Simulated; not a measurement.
# HCl: a two-dimensional strain map, part 2 of 4

Aim: for HCl, map the energy over biaxial and axial strain.

DFT r2SCAN, scalar-relativistic, plane waves, PAW. Earlier steps stand in the parts before.

### Step 10. p = 0.080, q = -0.080

Contents of input.yaml:

```yaml
crystal:
  lattice:
    - [0.0, 2.889, 2.6266]
    - [2.7162, 0.0, 2.6266]
    - [2.7162, 2.889, 0.0]
  atoms:
    - { symbol: H, position: [0.0, 0.0, 0.0] }
    - { symbol: Cl, position: [0.5, 0.5, 0.5] }
basis:
  ecutwfc: 500
kpoints:
  mp_grid: { grid: [16, 16, 16] }
hamiltonian:
  xc: r2scan
scf:
  occupations: { method: gaussian, width: 0.15 }
output:
  forces: true
  stress: true
  eigenvalues: true
```

The run is started by

```
$ dft run input.yaml --threads 1 --pin off --max-ram 2560MiB --backend cpu --events-out ev --progress --plain --runs-dir out
```

Log (excerpt; [...] marks lines left out):

```text
[...]
SCF converged after 8 iterations
Free energy (F): -1097.087970 eV
[...]
E sigma→0 (E₀):  -1097.087036 eV
Entropy (-TS):   -0.001867 eV (-0.934 meV/atom)
Fermi energy:    -1.686885 eV
[...]
--- Forces (eV/Å), atoms counted from 1 ---
  atom   1  H      0.00000000     0.00000000    -0.00000000
  atom   2  Cl     0.00000000     0.00000000    -0.00000000
[...]
--- Stress (GPa, compression-positive) ---
      -10.315714       0.000000       0.000000
        0.000000      -6.221564       0.000000
        0.000000       0.000000     -13.648278
  P = ⅓ Tr σ = -10.0619 GPa (-100.619 kbar)
--- Band table (eV; the first three rows and the last of 621) ---
  k-point 0: bands = ["-15.4805", "-1.9504", "-1.8624", "-1.7984", "-1.7631", "10.2276", "11.1153", "11.5564"]
[...]
```

It took 27 s on 1 thread of Arm Neoverse V1, shared host; peak memory 0.65 GiB.

### Step 11. p = 0.080, q = 0.000

Edit input.yaml of step 10 so:

```diff
@@ -2,4 +2,4 @@
   lattice:
-    - [0.0, 2.889, 2.6266]
-    - [2.7162, 0.0, 2.6266]
+    - [0.0, 2.889, 2.855]
+    - [2.7162, 0.0, 2.855]
     - [2.7162, 2.889, 0.0]
@@ -20 +20,5 @@
   eigenvalues: true
+  write_density: true
+  write_potential: true
+  elf: true
+  volumetric_format: npy
```

The run is started by

```
$ dft run input.yaml --threads 1 --pin off --max-ram 2560MiB --backend cpu --events-out ev --progress --plain --runs-dir out
```

Log (excerpt; [...] marks lines left out):

```text
[...]
SCF converged after 8 iterations
Free energy (F): -1096.846124 eV
[...]
E sigma→0 (E₀):  -1096.845250 eV
Entropy (-TS):   -0.001749 eV (-0.875 meV/atom)
Fermi energy:    -2.226722 eV
[...]
--- Forces (eV/Å), atoms counted from 1 ---
  atom   1  H      0.00000000     0.00000000     0.00000000
  atom   2  Cl     0.00000000     0.00000000    -0.00000000
[...]
--- Stress (GPa, compression-positive) ---
      -12.385688       0.000000       0.000000
        0.000000      -7.600911       0.000000
        0.000000       0.000000      -8.342237
  P = ⅓ Tr σ = -9.4429 GPa (-94.429 kbar)
--- Band table (eV; the first three rows and the last of 621) ---
  k-point 0: bands = ["-15.8302", "-2.4938", "-2.3895", "-2.3771", "-2.3757", "9.3038", "10.6852", "10.7650"]
[...]
```

Run time: 37 s. Hardware: 1 thread of Arm Neoverse V1, shared host; peak memory 0.66 GiB.

The maps below are laid out on this run's own conventional cell (a, b, c = 5.432, 5.710, 5.778 Å).

Density in a lattice plane of the grid's cell (edges 5.43 and 5.78 Å, at 0.000 of the third edge), which holds H and Cl.

Ten even steps from ' ' (-0.13 e/Å³) to '@' (1.75 e/Å³):
```
--::..........--**@@##++%%@@**--..........::
........  ....::==**@@@@@@**==::....  ......
....        ....::--==++==--::....        ..
..            ......::::::......            
........        ..............        ......
::::......            ..            ......::
++==--::....        ......        ....::--==
@@@@**==::....  ..............  ....::==**@@
++##@@**--..........::--::..........--**@@%%
  ==@@##--..........--++--..........--##@@==
++%%@@**--..........::--::..........--**@@##
@@@@**==::....  ..............  ....::==**@@
++==--::....        ......        ....::--==
::::......            ..            ......::
........        ..............        ......
..            ......::::::......            
....        ....::--==++==--::....        ..
........  ....::==**@@@@@@**==::....  ......
--::..........--**@@%%++##@@**--..........::
++--..........--##@@==  ==@@##--..........--
```
Columns run along the first of these edges and rows up along the second, over one cell in 22 and 20 even steps from the bottom left corner. Atoms in the plane (fractional): H at (0.00, 0.00), H at (0.50, 0.50), Cl at (0.00, 0.50), Cl at (0.50, 0.00).

ELF in the same plane.

Ten even steps from ' ' (0.02) to '@' (1.00):
```
@@@@@@++..--**%%%%%%**++**%%%%%%**--..++@@@@
@@@@##--..::++##%%%%%%%%%%%%%%##++::..--##@@
----::      --**##%%%%%%%%%%##**--      ::--
              ::++##########++::            
====--..        ..--======--..        ..--==
######++::                          ::++####
%%%%%%##**--      ::------::      --**##%%%%
%%%%%%%%##++::..--##@@@@@@##--..::++##%%%%%%
++**%%%%%%**--..++@@@@@@@@@@++..--**%%%%%%**
..==##%%%%**--::++@@@@@@@@@@++::--**%%%%##==
++**%%%%%%**--..++@@@@@@@@@@++..--**%%%%%%**
%%%%%%%%##++::..--##@@@@@@##--..::++##%%%%%%
%%%%%%##**--      ::------::      --**##%%%%
######++::                          ::++####
====--..        ..--======--..        ..--==
              ::++##########++::            
----::      --**##%%%%%%%%%%##**--      ::--
@@@@##--..::++##%%%%%%%%%%%%%%##++::..--##@@
@@@@@@++..--**%%%%%%**++**%%%%%%**--..++@@@@
@@@@@@++::--**%%%%##==..==##%%%%**--::++@@@@
```
Columns run along the first of these edges and rows up along the second, over one cell in 22 and 20 even steps from the bottom left corner. Atoms in the plane (fractional): H at (0.00, 0.00), H at (0.50, 0.50), Cl at (0.00, 0.50), Cl at (0.50, 0.00).

Both are smooth fields of the valence electrons: close to the nuclei they are not physical.

Outside the cores ELF peaks at 1.00 at H; 0.88 in the shell around Cl, 0.8 Å from Cl.

### Step 12. At p = 0.080, q = 0.080

Edit input.yaml of step 11 so:

```diff
@@ -2,4 +2,4 @@
   lattice:
-    - [0.0, 2.889, 2.855]
-    - [2.7162, 0.0, 2.855]
+    - [0.0, 2.889, 3.0834]
+    - [2.7162, 0.0, 3.0834]
     - [2.7162, 2.889, 0.0]
@@ -20,5 +20 @@
   eigenvalues: true
-  write_density: true
-  write_potential: true
-  elf: true
-  volumetric_format: npy
```

The run is started by

```
$ dft run input.yaml --threads 1 --pin off --max-ram 2560MiB --backend cpu --events-out ev --progress --plain --runs-dir out
```

Log (excerpt; [...] marks lines left out):

```text
[...]
SCF converged after 8 iterations
Free energy (F): -1096.699202 eV
[...]
E sigma→0 (E₀):  -1096.698286 eV
Entropy (-TS):   -0.001832 eV (-0.916 meV/atom)
Fermi energy:    -2.682924 eV
[...]
--- Forces (eV/Å), atoms counted from 1 ---
  atom   1  H      0.00000000     0.00000000     0.00000000
  atom   2  Cl     0.00000000     0.00000000     0.00000000
[...]
--- Stress (GPa, compression-positive) ---
      -13.179756       0.000000       0.000000
        0.000000      -8.264897       0.000000
        0.000000       0.000000      -5.077897
  P = ⅓ Tr σ = -8.8409 GPa (-88.409 kbar)
--- Band table (eV; the first three rows and the last of 621) ---
  k-point 0: bands = ["-16.1627", "-3.0193", "-2.8679", "-2.8577", "-2.8175", "8.1616", "9.9488", "10.3718"]
[...]
```

Wall time 31 s (1 thread of Arm Neoverse V1, shared host); peak memory 0.7 GiB.

### Step 13. Point p = -0.080, q = -0.040

Edit input.yaml of step 12 so:

```diff
@@ -2,5 +2,5 @@
   lattice:
-    - [0.0, 2.889, 3.0834]
-    - [2.7162, 0.0, 3.0834]
-    - [2.7162, 2.889, 0.0]
+    - [0.0, 2.461, 2.7408]
+    - [2.3138, 0.0, 2.7408]
+    - [2.3138, 2.461, 0.0]
   atoms:
```

The run is started by

```
$ dft run input.yaml --threads 1 --pin off --max-ram 2560MiB --backend cpu --events-out ev --progress --plain --runs-dir out
```

Log (excerpt; [...] marks lines left out):

```text
[...]
SCF converged after 7 iterations
Free energy (F): -1097.825635 eV
[...]
E sigma→0 (E₀):  -1097.824031 eV
Entropy (-TS):   -0.003208 eV (-1.604 meV/atom)
Fermi energy:    0.514573 eV
[...]
--- Forces (eV/Å), atoms counted from 1 ---
  atom   1  H      0.00000000    -0.00000000    -0.00000000
  atom   2  Cl     0.00000000     0.00000000     0.00000000
[...]
--- Stress (GPa, compression-positive) ---
      -17.984925       0.000000      -0.000000
        0.000000      -8.718222      -0.000000
       -0.000000      -0.000000      -2.262428
  P = ⅓ Tr σ = -9.6552 GPa (-96.552 kbar)
--- Band table (eV; the first three rows and the last of 621) ---
  k-point 0: bands = ["-14.2325", "0.2267", "0.4650", "0.4661", "0.9123", "13.1601", "13.1702", "14.1163"]
[...]
```

Run time: 22 s. Hardware: 1 thread of Arm Neoverse V1, shared host; peak memory 0.54 GiB.

### Step 14. At p = -0.080, q = 0.040

Edit input.yaml of step 13 so:

```diff
@@ -2,4 +2,4 @@
   lattice:
-    - [0.0, 2.461, 2.7408]
-    - [2.3138, 0.0, 2.7408]
+    - [0.0, 2.461, 2.9692]
+    - [2.3138, 0.0, 2.9692]
     - [2.3138, 2.461, 0.0]
@@ -20 +20,5 @@
   eigenvalues: true
+  write_density: true
+  write_potential: true
+  elf: true
+  volumetric_format: npy
```

The run is started by

```
$ dft run input.yaml --threads 1 --pin off --max-ram 2560MiB --backend cpu --events-out ev --progress --plain --runs-dir out
```

Log:

```text
[... 34 lines left out ...]
SCF 1 converged in 7 iterations: F = -1097.794093 eV  dr2 = 2.66e-8
SCF converged after 7 iterations
Free energy (F): -1097.794093 eV
Harris-Foulkes:  -1097.794093 eV  (|F-HF|=4.63e-9)
Internal energy: -1097.790571 eV  (E = F + TS)
E sigma→0 (E₀):  -1097.792332 eV
Entropy (-TS):   -0.003522 eV (-1.761 meV/atom)
Fermi energy:    -0.189676 eV
--- Per-component energies (eV) ---
  E_band       = -39.483561
  E_kinetic    = 165.617912
  E_local      = -248.142045  (includes V_loc(G=0)·N_el)
  E_nonlocal   = 29.116923
  E_hartree    = 71.657771
  E_xc         = -109.046318
  E_vxc        = -141.907427  (∫ρ·V_xc dr)
  E_paw        = -666.324448  (= ΣΔE_a)
  E_vpaw       = 4.874340  (= ΣTr[D̂ρ^β])
  E_aug_tail   = -0.000160  (compensation charges beyond the density's cutoff)
  E_vtau       = 7.639665  (kinetic-family band-sum trace: ∫τ·v_τ [+ j·A + Jᵃ·Aᵃ] dr)
  E_ewald      = -340.533800
  E_core_change = -0.136407  (= ΣΔE_core)
  E_smearing   = -0.003522  (= −TS)
  E_closure    = 0.000000  (closes the sum)
  Σ components = -1097.794093   (vs F -1097.794093, Δ=0.00e0)
--- Forces (eV/Å), atoms counted from 1 ---
  atom   1  H      0.00000000     0.00000000     0.00000000
  atom   2  Cl     0.00000000     0.00000000     0.00000000
  max |Σ_I F_I| component: 0.00e0 eV/Å
--- Stress (GPa, compression-positive) ---
      -18.643979       0.000000       0.000000
        0.000000      -9.707773       0.000000
        0.000000       0.000000      -1.732320
  P = ⅓ Tr σ = -10.0280 GPa (-100.280 kbar)
--- Band table (eV; the first three rows and the last of 621) ---
  k-point 0: bands = ["-14.7013", "-0.5478", "-0.3847", "-0.2765", "0.1523", "11.0227", "12.1555", "13.7442"]
  k-point 1: bands = ["-14.6763", "-1.0016", "-0.4286", "-0.3518", "0.6728", "11.0118", "12.2044", "13.5473"]
  k-point 2: bands = ["-14.6038", "-1.7542", "-0.4824", "-0.3670", "1.3461", "10.8837", "12.2791", "13.1765"]
  k-point 620: bands = ["-14.1789", "-2.7740", "-1.0341", "-0.6791", "-0.0310", "10.2840", "12.6726", "16.8351"]
```

Run time: 29 s. Hardware: 1 thread of Arm Neoverse V1, shared host; peak memory 0.57 GiB.

The maps below are laid out on this run's own conventional cell (a, b, c = 4.628, 4.922, 5.938 Å).

Density in a lattice plane of the grid's cell (edges 4.63 and 5.94 Å, at 0.000 of the third edge), which holds H and Cl.

Values in e/Å³, 12 rows by 10 columns:
```
 0.22  0.14  0.13  0.45  1.42  1.71  1.42  0.45  0.13  0.14
 0.05  0.04  0.05  0.14  0.38  0.57  0.38  0.14  0.05  0.04
 0.10  0.07  0.04  0.04  0.07  0.10  0.07  0.04  0.04  0.07
 0.57  0.38  0.14  0.05  0.04  0.05  0.04  0.05  0.14  0.38
 1.71  1.42  0.45  0.13  0.14  0.22  0.14  0.13  0.45  1.42
-0.09  1.50  0.70  0.20  0.29  0.87  0.29  0.20  0.70  1.50
 1.71  1.42  0.45  0.13  0.14  0.22  0.14  0.13  0.45  1.42
 0.57  0.38  0.14  0.05  0.04  0.05  0.04  0.05  0.14  0.38
 0.10  0.07  0.04  0.04  0.07  0.10  0.07  0.04  0.04  0.07
 0.05  0.04  0.05  0.14  0.38  0.57  0.38  0.14  0.05  0.04
 0.22  0.14  0.13  0.45  1.42  1.71  1.42  0.45  0.13  0.14
 0.87  0.29  0.20  0.70  1.50 -0.09  1.50  0.70  0.20  0.29
```
Columns run along the first of these edges and rows up along the second, over one cell in 10 and 12 even steps from the bottom left corner. Atoms in the plane (fractional): H at (0.00, 0.00), H at (0.50, 0.50), Cl at (0.00, 0.50), Cl at (0.50, 0.00).

ELF in the same plane.

Ten even steps from '0' (0.02) to '9' (1.00):
```
996357886568875369
874236888888863247
210014788888741001
000001467876410000
332000023332000023
876410000000001467
888741001210014788
888863247874236888
568875369996357886
147875479997457874
568875369996357886
888863247874236888
888741001210014788
876410000000001467
332000023332000023
000001467876410000
210014788888741001
874236888888863247
996357886568875369
997457874147875479
```
Columns run along the first of these edges and rows up along the second, over one cell in 18 and 20 even steps from the bottom left corner. Atoms in the plane (fractional): H at (0.00, 0.00), H at (0.50, 0.50), Cl at (0.00, 0.50), Cl at (0.50, 0.00).

Both are smooth fields of the valence electrons: close to the nuclei they are not physical.

Maxima of ELF outside the ion cores: 1.00 at H; 0.90 in the shell around Cl, 0.8 Å from Cl.

### Step 15. Point p = -0.040, q = -0.080

Contents of input.yaml:

```yaml
crystal:
  lattice:
    - [0.0, 2.568, 2.6266]
    - [2.4144, 0.0, 2.6266]
    - [2.4144, 2.568, 0.0]
  atoms:
    - { symbol: H, position: [0.0, 0.0, 0.0] }
    - { symbol: Cl, position: [0.5, 0.5, 0.5] }
basis:
  ecutwfc: 500
kpoints:
  mp_grid: { grid: [16, 16, 16] }
hamiltonian:
  xc: r2scan
scf:
  occupations: { method: gaussian, width: 0.15 }
output:
  forces: true
  stress: true
  eigenvalues: true
```

The run is started by

```
$ dft run input.yaml --threads 1 --pin off --max-ram 2560MiB --backend cpu --events-out ev --progress --plain --runs-dir out
```

Log (excerpt; [...] marks lines left out):

```text
[...]
SCF converged after 8 iterations
Free energy (F): -1097.642965 eV
[...]
E sigma→0 (E₀):  -1097.641631 eV
Entropy (-TS):   -0.002667 eV (-1.333 meV/atom)
Fermi energy:    0.146128 eV
[...]
--- Forces (eV/Å), atoms counted from 1 ---
  atom   1  H      0.00000000     0.00000000     0.00000000
  atom   2  Cl     0.00000000    -0.00000000    -0.00000000
[...]
--- Stress (GPa, compression-positive) ---
      -15.955947       0.000000      -0.000000
        0.000000      -8.184121      -0.000000
       -0.000000      -0.000000      -6.362399
  P = ⅓ Tr σ = -10.1675 GPa (-101.675 kbar)
--- Band table (eV; the first three rows and the last of 621) ---
  k-point 0: bands = ["-14.3858", "-0.0915", "0.0760", "0.0950", "0.3762", "13.1762", "13.3671", "13.7697"]
[...]
```

It took 27 s on 1 thread of Arm Neoverse V1, shared host; peak memory 0.56 GiB.

(Continued in part 3 of 4.)
